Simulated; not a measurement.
# InH2(CF3) (CH₂F₃In): inputs that go wrong

2 inputs were typed for InH2(CF3) (CH₂F₃In). Each is run as it stands; the log then has to tell whether the result can be used.

Program: an electronic-structure code, Gaussian basis. Level of theory: the settings change from run to run. These are calculated values, not measurements.

### Step 1. The relaxed structure

An earlier PBE0-D4/def2-SVP relaxation fixed the geometry. In takes a core potential in def2 sets; no spin-orbit term is included.

7 atoms, charge 0, spin multiplicity 1.

Atoms are counted from 1 here; the program's logs count them from 0.

Bond lengths: In1–H2 1.723 Å, In1–H3 1.723 Å, In1–C4 2.228 Å, C4–F5 1.344 Å, C4–F6 1.349 Å, C4–F7 1.344 Å. Angles: H2–In1–H3 126.8°, H2–In1–C4 116.5°, H3–In1–C4 116.7°, In1–C4–F5 113.2°, In1–C4–F6 110.3°, In1–C4–F7 113.3°, F5–C4–F6 106.6°, F5–C4–F7 106.5°, F6–C4–F7 106.5°.

As a file:

```xyz
7
CH2F3In
In    0.6355    1.1004    0.0197
H     2.3553    0.9939    0.0435
H    -0.3080    2.5416   -0.0297
C    -0.4806   -0.8276    0.0079
F     0.1502   -1.8081    0.6765
F    -0.6411   -1.2666   -1.2573
F    -1.7111   -0.7337    0.5394
```

### Step 2. Try 1

File in.yaml:

```yaml
crystal:
  periodic: [false, false, false]
  atoms:
    - {symbol: In, position_ang: [0.635467, 1.100450, 0.019682]}
    - {symbol: H, position_ang: [2.355257, 0.993947, 0.043529]}
    - {symbol: H, position_ang: [-0.308008, 2.541620, -0.029666]}
    - {symbol: C, position_ang: [-0.480646, -0.827624, 0.007898]}
    - {symbol: F, position_ang: [0.150150, -1.808097, 0.676468]}
    - {symbol: F, position_ang: [-0.641131, -1.266646, -1.257264]}
    - {symbol: F, position_ang: [-1.711078, -0.733659, 0.539363]}
basis:
  gaussian: {orbitals: def2-SVPD}
total_charge: -3
magnetization: {spin_polarized: true, initial_magnetization: 1}
hamiltonian: {xc: {name: wB97M-V}}
scf: {omitted_lower_state_checks: [starts]}
```

Command:

```console
> dft run in.yaml --threads 4 --pin off --events-out ev --progress --plain --max-ram 3916MiB
```

Standard output (excerpt; [...] marks lines left out):

```text
Functional definition: wB97M-V
  name "wB97M-V"
  cite "Mardirossian & Head-Gordon, J. Chem. Phys. 144, 214110 (2016) doi:10.1063/1.4952647"
  cite "Becke, J. Chem. Phys. 107, 8554 (1997) doi:10.1063/1.475007"
  cite "Vydrov & Van Voorhis, J. Chem. Phys. 133, 244103 (2010) doi:10.1063/1.3521275"
  # Of w^i u^j: cxij and so on, Table III.
[...]
  gx(w, u) = 1 - cx + cx01*u + cx10*w
  gss(w, u) = css00 + css04*u^4 + css10*w + css20*w^2 + css43*w^4*u^3
  gos(w, u) = cos00 + cos10*w + (cos20 + cos21*u)*w^2 + (cos60 + cos61*u)*w^6
[...]
      + integral(e_c_pw_mod_opposite_spin*gos(b97_w_opposite, b97_u_opposite)) + vv10(b, c)
[...]
1218 factors; their error is unknown
451 factors; integrals over basis functions are off by at most 1.6e-5 eV
[...]
a density is far from that of the atoms, so the factors are made again for it
1502 factors; integrals over basis functions are off by at most 5.0e-4 eV
457 factors; integrals over basis functions are off by at most 9.7e-6 eV
[...]
mean field -14371.50344366 eV, -528.1430101996 hartree, gradient 1.9e-5 eV, S^2 0.757335; 0 other end points of the search recorded, 0 dependent functions left out
reference -14371.50347997 eV, -528.1430115341 hartree; 30, 29 occupied and 107, 108 virtual orbitals, 1502 factors
Total energy: -14371.50347997 eV, -528.1430115341 hartree
Checks for a lower state left out: starts
```

Run time: 21 s. Hardware: 4 threads of Arm Neoverse V2, shared host; peak memory 0.8 GiB.

Diagnosis: It ended without an error, which proves nothing about the input. The charge is far from anything that the molecule holds. It asks for charge -3; the species has 0. Its energy belongs to another ion. Fix: type the charge that the molecule really has.

### Step 3. Try 2

File in.yaml:

```yaml
crystal:
  periodic: [false, false, false]
  atoms:
    - {symbol: In, position_ang: [0.635467, 1.100450, 0.019682]}
    - {symbol: H, position_ang: [2.355257, 0.993947, 0.043529]}
    - {symbol: H, position_ang: [-0.308008, 2.541620, -0.029666]}
    - {symbol: C, position_ang: [-0.480646, -0.827624, 0.007898]}
    - {symbol: F, position_ang: [0.150150, -1.808097, 0.676468]}
    - {symbol: F, position_ang: [-0.641131, -1.266646, -1.257264]}
    - {symbol: F, position_ang: [-1.711078, -0.733659, 0.539363]}
basis:
  gaussian: {orbitals: cc-pVTZ-rifit}
magnetization: {spin_polarized: true, initial_magnetization: 2}
hamiltonian: {xc: {name: HF}}
scf: {omitted_lower_state_checks: [starts]}
```

Launched as before.

Standard output:

```text
Functional definition: HF
  name "HF"
  cite "Fock, Z. Phys. 61, 126 (1930) doi:10.1007/BF01340294"
  parent pbe
  exchange = exact_x
  correlation = 0
these checks for a lower state are left out or cut short: starts
Error: <dir> the basis set cc-pVTZ-RIFIT has no functions for In
```

Wall time 0.05 s (4 threads of Arm Neoverse V2, shared host).

What is wrong: Refused before any calculation. The basis set is misnamed or doesn't suit the job. It also asks for charge 0 and multiplicity 3, another species or state than the molecule above. Cure: name an orbital basis set that the library holds for every element here, and set charge and spin to those of the species named.

### Step 4. Summary

```tsv
try	level	ended	cause	time
1	wB97M-V/def2-SVPD	converged	the charge is far from anything that the molecule holds	21 s
2	HF/cc-pVTZ-rifit	refused	the basis set is misnamed or doesn't suit the job	0.05 s
```

In words: 1 converged, 1 refused. A refusal costs next to no computing time. The dangerous case is the input that converges on a wrong geometry, charge, spin, basis or grid: often only a look at the input shows it.

A small anion of this charge may not be bound in the gas phase; the finite basis can hold electrons that would leave.
